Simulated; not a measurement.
**The arsenic atom (quartet): density functionals in def2-TZVP**

What do functionals of several rungs give for the arsenic atom (quartet)?

Computed with an electronic-structure code, Gaussian basis. Level: def2-TZVP, all electrons in the functionals, frozen cores in the correlation of double hybrids and RPA.

To be run: SPW92, PBE, BLYP, revPBE, r2SCAN, B97M-V, PBE0, B3LYP, r2SCANh, r2SCAN0, BHLYP, CAM-B3LYP, wB97X-V, wB97M-V, HSE06, B2PLYP, PBE-QIDH, RPA-PBE.

## (1) The atom

A free atom, in its lowest state of this spin that the program finds. No spin-orbit coupling is included. The filled d shell of As may be among the frozen orbitals whatever the setting's name suggests; the logs give the count.

1 atom, charge 0, spin multiplicity 4.

No dispersion term is added; B97M-V, wB97X-V, wB97M-V hold VV10 nonlocal correlation. B3LYP takes the VWN-RPA correlation. HSE06 is the plane-wave form.

## (2) SPW92 (unrestricted)

The input, in.yaml:

```yaml
crystal:
  periodic: [false, false, false]
  atoms:
    - {symbol: As, position_ang: [0.000000, 0.000000, 0.000000]}
basis:
  gaussian: {orbitals: def2-TZVP}
magnetization: {spin_polarized: true, initial_magnetization: 3}
hamiltonian: {xc: {name: SPW92}}
```

On the command line:

```
dft run in.yaml --threads 1 --pin off --events-out ev --progress --plain --max-ram 2393MiB
```

What it wrote:

```text
Functional definition: SPW92
  name "SPW92"
  cite "Dirac, Proc. Camb. Phil. Soc. 26, 376 (1930) doi:10.1017/S0305004100016108"
  cite "Slater, Phys. Rev. 81, 385 (1951) doi:10.1103/PhysRev.81.385"
  cite "Perdew & Wang, Phys. Rev. B 45, 13244 (1992) doi:10.1103/PhysRevB.45.13244"
  exchange = slater_x
  correlation = pw_c
373 factors; their error is unknown
mean field evaluation 1: about -60749.2865 eV, gradient 1.0e1 eV
mean field evaluation 2: about -60749.3650 eV, gradient 8.5e0 eV
mean field evaluation 4: about -60749.4433 eV, gradient 2.0e-2 eV
mean field evaluation 8: about -60749.4411 eV, gradient 2.4e-5 eV
mean field -60749.44107405 eV, -2232.5007820212 hartree, gradient 2.4e-5 eV, S^2 3.750294; 0 other end points of the search recorded, 0 dependent functions left out
reference -60749.44109399 eV, -2232.5007827542 hartree; 18, 15 occupied and 30, 33 virtual orbitals, 373 factors
Total energy: -60749.44109399 eV, -2232.5007827542 hartree
```

Run time: 0.15 s. Hardware: 1 thread of AMD EPYC 9R45, shared host.

From the report: ⟨S²⟩ of the determinant 3.750 (pure quartet: 3.75).

## (3) PBE (unrestricted)

Edit in.yaml of step 2 so:

```diff
@@ -7,2 +7,3 @@
 magnetization: {spin_polarized: true, initial_magnetization: 3}
-hamiltonian: {xc: {name: SPW92}}
+hamiltonian: {xc: {name: PBE}}
+output: {orbitals: {seedname: orbitals}}
```

Launched as before.

What it wrote:

```text
Functional definition: PBE
  name "PBE"
  cite "Perdew, Burke & Ernzerhof, Phys. Rev. Lett. 77, 3865 (1996) doi:10.1103/PhysRevLett.77.3865"
  parent pbe
  parameter kappa = 0.804
  parameter beta = 0.06672455060314922
  exchange = pbe_x(kappa = kappa, mu = beta*pi^2/3)
  correlation = pbe_c(beta = beta)
373 factors; their error is unknown
mean field evaluation 1: about -60830.1395 eV, gradient 7.8e0 eV
mean field evaluation 2: about -60830.2028 eV, gradient 6.3e0 eV
mean field evaluation 4: about -60830.2464 eV, gradient 3.5e-2 eV
mean field evaluation 8: about -60830.2441 eV, gradient 5.4e-5 eV
mean field -60830.24414214 eV, -2235.4702400034 hartree, gradient 5.4e-5 eV, S^2 3.750388; 0 other end points of the search recorded, 0 dependent functions left out
reference -60830.24416857 eV, -2235.4702409746 hartree; 18, 15 occupied and 30, 33 virtual orbitals, 373 factors
Total energy: -60830.24416857 eV, -2235.4702409746 hartree
```

It took 0.24 s on 1 thread of AMD EPYC 9R45, shared host.

From the report: ⟨S²⟩ of the determinant 3.750 (pure quartet: 3.75).

## (4) BLYP (unrestricted)

Edit in.yaml of step 3 so:

```diff
@@ -7,3 +7,2 @@
 magnetization: {spin_polarized: true, initial_magnetization: 3}
-hamiltonian: {xc: {name: PBE}}
-output: {orbitals: {seedname: orbitals}}
+hamiltonian: {xc: {name: BLYP}}
```

Same command.

What it wrote:

```text
Functional definition: BLYP
  name "BLYP"
  cite "Becke, Phys. Rev. A 38, 3098 (1988) doi:10.1103/PhysRevA.38.3098"
  cite "Lee, Yang & Parr, Phys. Rev. B 37, 785 (1988) doi:10.1103/PhysRevB.37.785"
  parameter beta = 0.0042
  parameter a = 0.04918
  parameter b = 0.132
  parameter c = 0.2533
  parameter d = 0.349
  exchange = b88_x(beta = beta)
  correlation = lyp_c(a = a, b = b, c = c, d = d)
373 factors; their error is unknown
mean field evaluation 1: about -60840.6225 eV, gradient 8.8e0 eV
mean field evaluation 2: about -60840.7020 eV, gradient 7.1e0 eV
mean field evaluation 4: about -60840.7597 eV, gradient 2.3e-2 eV
mean field evaluation 8: about -60840.7576 eV, gradient 3.8e-5 eV
mean field -60840.75758150 eV, -2235.8566017735 hartree, gradient 3.8e-5 eV, S^2 3.750229; 0 other end points of the search recorded, 0 dependent functions left out
reference -60840.75779350 eV, -2235.8566095643 hartree; 18, 15 occupied and 30, 33 virtual orbitals, 373 factors
Total energy: -60840.75779350 eV, -2235.8566095643 hartree
```

It took 0.24 s on 1 thread of AMD EPYC 9R45, shared host.

From the report: ⟨S²⟩ of the determinant 3.750 (pure quartet: 3.75).

## (5) revPBE (unrestricted)

Edit in.yaml of step 4 so:

```diff
@@ -7,2 +7,2 @@
 magnetization: {spin_polarized: true, initial_magnetization: 3}
-hamiltonian: {xc: {name: BLYP}}
+hamiltonian: {xc: {name: revPBE}}
```

Same command.

What it wrote:

```text
Functional definition: revPBE
  name "revPBE"
  cite "Zhang & Yang, Phys. Rev. Lett. 80, 890 (1998) doi:10.1103/PhysRevLett.80.890"
  cite "Perdew, Burke & Ernzerhof, Phys. Rev. Lett. 77, 3865 (1996) doi:10.1103/PhysRevLett.77.3865"
  parameter kappa = 1.245
  parameter beta = 0.06672455060314922
  exchange = pbe_x(kappa = kappa, mu = beta*pi^2/3)
  correlation = pbe_c(beta = beta)
373 factors; their error is unknown
mean field evaluation 1: about -60834.6007 eV, gradient 7.3e0 eV
mean field evaluation 2: about -60834.6588 eV, gradient 5.7e0 eV
mean field evaluation 4: about -60834.6943 eV, gradient 4.6e-2 eV
mean field evaluation 8: about -60834.6920 eV, gradient 5.1e-5 eV
mean field -60834.69199256 eV, -2235.6336954912 hartree, gradient 5.1e-5 eV, S^2 3.750425; 0 other end points of the search recorded, 0 dependent functions left out
reference -60834.69202550 eV, -2235.6336967020 hartree; 18, 15 occupied and 30, 33 virtual orbitals, 373 factors
Total energy: -60834.69202550 eV, -2235.6336967020 hartree
```

It took 0.24 s on 1 thread of AMD EPYC 9R45, shared host.

From the report: ⟨S²⟩ of the determinant 3.750 (pure quartet: 3.75).

## (6) r2SCAN (unrestricted)

Edit in.yaml of step 5 so:

```diff
@@ -7,2 +7,2 @@
 magnetization: {spin_polarized: true, initial_magnetization: 3}
-hamiltonian: {xc: {name: revPBE}}
+hamiltonian: {xc: {name: r2SCAN}}
```

Launched as before.

What it wrote:

```text
Functional definition: r2SCAN
  name "r2SCAN"
  cite "Furness, Kaplan, Ning, Perdew & Sun, J. Phys. Chem. Lett. 11, 8208 (2020) doi:10.1021/acs.jpclett.0c02405"
  cite "Furness, Kaplan, Ning, Perdew & Sun, J. Phys. Chem. Lett. 11, 9248 (2020) doi:10.1021/acs.jpclett.0c03077"
  parent r2scan
  parameter k0 = 0.174
  parameter k1 = 0.065
  parameter a1 = 4.9479
  exchange = r2scan_x(k0 = k0, k1 = k1, a1 = a1)
  correlation = r2scan_c
373 factors; their error is unknown
mean field evaluation 1: about -60839.1354 eV, gradient 5.0e0 eV
mean field evaluation 2: about -60839.1939 eV, gradient 2.8e0 eV
mean field evaluation 4: about -60839.2032 eV, gradient 1.3e-1 eV
mean field evaluation 8: about -60839.2009 eV, gradient 4.6e-5 eV
mean field -60839.20090654 eV, -2235.7993950237 hartree, gradient 4.6e-5 eV, S^2 3.750721; 0 other end points of the search recorded, 0 dependent functions left out
reference -60839.20091353 eV, -2235.7993952809 hartree; 18, 15 occupied and 30, 33 virtual orbitals, 373 factors
Total energy: -60839.20091353 eV, -2235.7993952809 hartree
```

It took 0.45 s on 1 thread of AMD EPYC 9R45, shared host.

From the report: ⟨S²⟩ of the determinant 3.751 (pure quartet: 3.75).

## (7) B97M-V (unrestricted)

Edit in.yaml of step 6 so:

```diff
@@ -7,2 +7,2 @@
 magnetization: {spin_polarized: true, initial_magnetization: 3}
-hamiltonian: {xc: {name: r2SCAN}}
+hamiltonian: {xc: {name: B97M-V}}
```

Same command.

What it wrote, cut to the lines that bear on the results:

```text
Functional definition: B97M-V
  name "B97M-V"
  cite "Mardirossian & Head-Gordon, J. Chem. Phys. 142, 074111 (2015) doi:10.1063/1.4907719"
  cite "Becke, J. Chem. Phys. 107, 8554 (1997) doi:10.1063/1.475007"
  cite "Vydrov & Van Voorhis, J. Chem. Phys. 133, 244103 (2010) doi:10.1063/1.3521275"
  # Of w^i u^j: cxij and so on, Table III.
[...]
  gx(w, u) = cx00 + cx01*u + cx02*u^2 + (cx10 + cx11*u)*w
  gss(w, u) = css00 + css02*u^2 + css10*w + (css32*w^3 + css42*w^4)*u^2
  gos(w, u) = cos00 + cos01*u + cos03*u^3 + cos10*w + cos32*w^3*u^2
[...]
      + integral(e_c_pw_mod_opposite_spin*gos(b97_w_opposite, b97_u_opposite)) + vv10(b, c)
373 factors; their error is unknown
[...]
mean field -60828.07307991 eV, -2235.3904549379 hartree, gradient 4.9e-6 eV, S^2 3.750580; 0 other end points of the search recorded, 0 dependent functions left out
reference -60828.07311255 eV, -2235.3904561374 hartree; 18, 15 occupied and 30, 33 virtual orbitals, 373 factors
Total energy: -60828.07311255 eV, -2235.3904561374 hartree
```

Wall time 0.72 s (1 thread of AMD EPYC 9R45, shared host).

From the report: ⟨S²⟩ of the determinant 3.751 (pure quartet: 3.75).

## (8) PBE0 (unrestricted)

Edit in.yaml of step 7 so:

```diff
@@ -7,2 +7,3 @@
 magnetization: {spin_polarized: true, initial_magnetization: 3}
-hamiltonian: {xc: {name: B97M-V}}
+hamiltonian: {xc: {name: PBE0}}
+output: {orbitals: {seedname: orbitals}}
```

Same command.

What it wrote:

```text
Functional definition: PBE0
  name "PBE0"
  cite "Adamo & Barone, J. Chem. Phys. 110, 6158 (1999) doi:10.1063/1.478522"
  cite "Perdew, Burke & Ernzerhof, Phys. Rev. Lett. 77, 3865 (1996) doi:10.1103/PhysRevLett.77.3865"
  parent pbe
  parameter a = 0.25
  parameter kappa = 0.804
  parameter beta = 0.06672455060314922
  exchange = (1 - a)*pbe_x(kappa = kappa, mu = beta*pi^2/3) + a*exact_x
  correlation = pbe_c(beta = beta)
318 factors; integrals over basis functions are off by at most 5.8e-5 eV
mean field evaluation 1: about -60832.0732 eV, gradient 4.2e0 eV
mean field evaluation 2: about -60832.1090 eV, gradient 2.3e0 eV
mean field evaluation 4: about -60832.1148 eV, gradient 5.0e-1 eV
mean field evaluation 8: about -60832.1160 eV, gradient 1.7e-3 eV
mean field -60832.11597780 eV, -2235.5390286949 hartree, gradient 8.9e-5 eV, S^2 3.750463; 0 other end points of the search recorded, 0 dependent functions left out
reference -60832.11599771 eV, -2235.5390294265 hartree; 18, 15 occupied and 30, 33 virtual orbitals, 318 factors
Total energy: -60832.11599771 eV, -2235.5390294265 hartree
```

Run time: 0.33 s. Hardware: 1 thread of AMD EPYC 9R45, shared host.

From the report: ⟨S²⟩ of the determinant 3.750 (pure quartet: 3.75).

## (9) B3LYP (unrestricted)

Edit in.yaml of step 8 so:

```diff
@@ -7,3 +7,2 @@
 magnetization: {spin_polarized: true, initial_magnetization: 3}
-hamiltonian: {xc: {name: PBE0}}
-output: {orbitals: {seedname: orbitals}}
+hamiltonian: {xc: {name: B3LYP}}
```

Same command.

What it wrote, cut to the lines that bear on the results:

```text
Functional definition: B3LYP
  name "B3LYP"
  cite "Stephens, Devlin, Chabalowski & Frisch, J. Phys. Chem. 98, 11623 (1994) doi:10.1021/j100096a001"
  cite "Becke, Phys. Rev. A 38, 3098 (1988) doi:10.1103/PhysRevA.38.3098"
  cite "Lee, Yang & Parr, Phys. Rev. B 37, 785 (1988) doi:10.1103/PhysRevB.37.785"
  cite "Vosko, Wilk & Nusair, Can. J. Phys. 58, 1200 (1980) doi:10.1139/p80-159"
[...]
318 factors; integrals over basis functions are off by at most 5.8e-5 eV
[...]
mean field -60840.54349106 eV, -2235.8487340948 hartree, gradient 5.2e-6 eV, S^2 3.750277; 0 other end points of the search recorded, 0 dependent functions left out
reference -60840.54364938 eV, -2235.8487399129 hartree; 18, 15 occupied and 30, 33 virtual orbitals, 318 factors
Total energy: -60840.54364938 eV, -2235.8487399129 hartree
```

It took 0.33 s on 1 thread of AMD EPYC 9R45, shared host.

From the report: ⟨S²⟩ of the determinant 3.750 (pure quartet: 3.75).

## (10) r2SCANh (unrestricted)

Edit in.yaml of step 9 so:

```diff
@@ -7,2 +7,2 @@
 magnetization: {spin_polarized: true, initial_magnetization: 3}
-hamiltonian: {xc: {name: B3LYP}}
+hamiltonian: {xc: {name: r2SCANh}}
```

The command is unchanged.

What it wrote, cut to the lines that bear on the results:

```text
Functional definition: r2SCANh
  name "r2SCANh"
  cite "Bursch, Neugebauer, Ehlert & Grimme, J. Chem. Phys. 156, 134105 (2022) doi:10.1063/5.0086040"
  cite "Furness, Kaplan, Ning, Perdew & Sun, J. Phys. Chem. Lett. 11, 8208 (2020) doi:10.1021/acs.jpclett.0c02405"
  cite "Furness, Kaplan, Ning, Perdew & Sun, J. Phys. Chem. Lett. 11, 9248 (2020) doi:10.1021/acs.jpclett.0c03077"
  parent r2scan
[...]
318 factors; integrals over basis functions are off by at most 5.8e-5 eV
[...]
mean field -60839.10263177 eV, -2235.7957834927 hartree, gradient 7.7e-6 eV, S^2 3.750688; 0 other end points of the search recorded, 0 dependent functions left out
reference -60839.10263816 eV, -2235.7957837274 hartree; 18, 15 occupied and 30, 33 virtual orbitals, 318 factors
Total energy: -60839.10263816 eV, -2235.7957837274 hartree
```

Run time: 0.6 s. Hardware: 1 thread of AMD EPYC 9R45, shared host.

From the report: ⟨S²⟩ of the determinant 3.751 (pure quartet: 3.75).

## (11) r2SCAN0 (unrestricted)

Edit in.yaml of step 10 so:

```diff
@@ -7,2 +7,2 @@
 magnetization: {spin_polarized: true, initial_magnetization: 3}
-hamiltonian: {xc: {name: r2SCANh}}
+hamiltonian: {xc: {name: r2SCAN0}}
```

Launched as before.

What it wrote, cut to the lines that bear on the results:

```text
Functional definition: r2SCAN0
  name "r2SCAN0"
  cite "Bursch, Neugebauer, Ehlert & Grimme, J. Chem. Phys. 156, 134105 (2022) doi:10.1063/5.0086040"
  cite "Furness, Kaplan, Ning, Perdew & Sun, J. Phys. Chem. Lett. 11, 8208 (2020) doi:10.1021/acs.jpclett.0c02405"
  cite "Furness, Kaplan, Ning, Perdew & Sun, J. Phys. Chem. Lett. 11, 9248 (2020) doi:10.1021/acs.jpclett.0c03077"
  parent r2scan
[...]
318 factors; integrals over basis functions are off by at most 5.8e-5 eV
[...]
mean field -60838.96510087 eV, -2235.7907293255 hartree, gradient 1.6e-5 eV, S^2 3.750646; 0 other end points of the search recorded, 0 dependent functions left out
reference -60838.96510634 eV, -2235.7907295264 hartree; 18, 15 occupied and 30, 33 virtual orbitals, 318 factors
Total energy: -60838.96510634 eV, -2235.7907295264 hartree
```

It took 0.63 s on 1 thread of AMD EPYC 9R45, shared host.

From the report: ⟨S²⟩ of the determinant 3.751 (pure quartet: 3.75).

(Continued in part 2 of 2.)
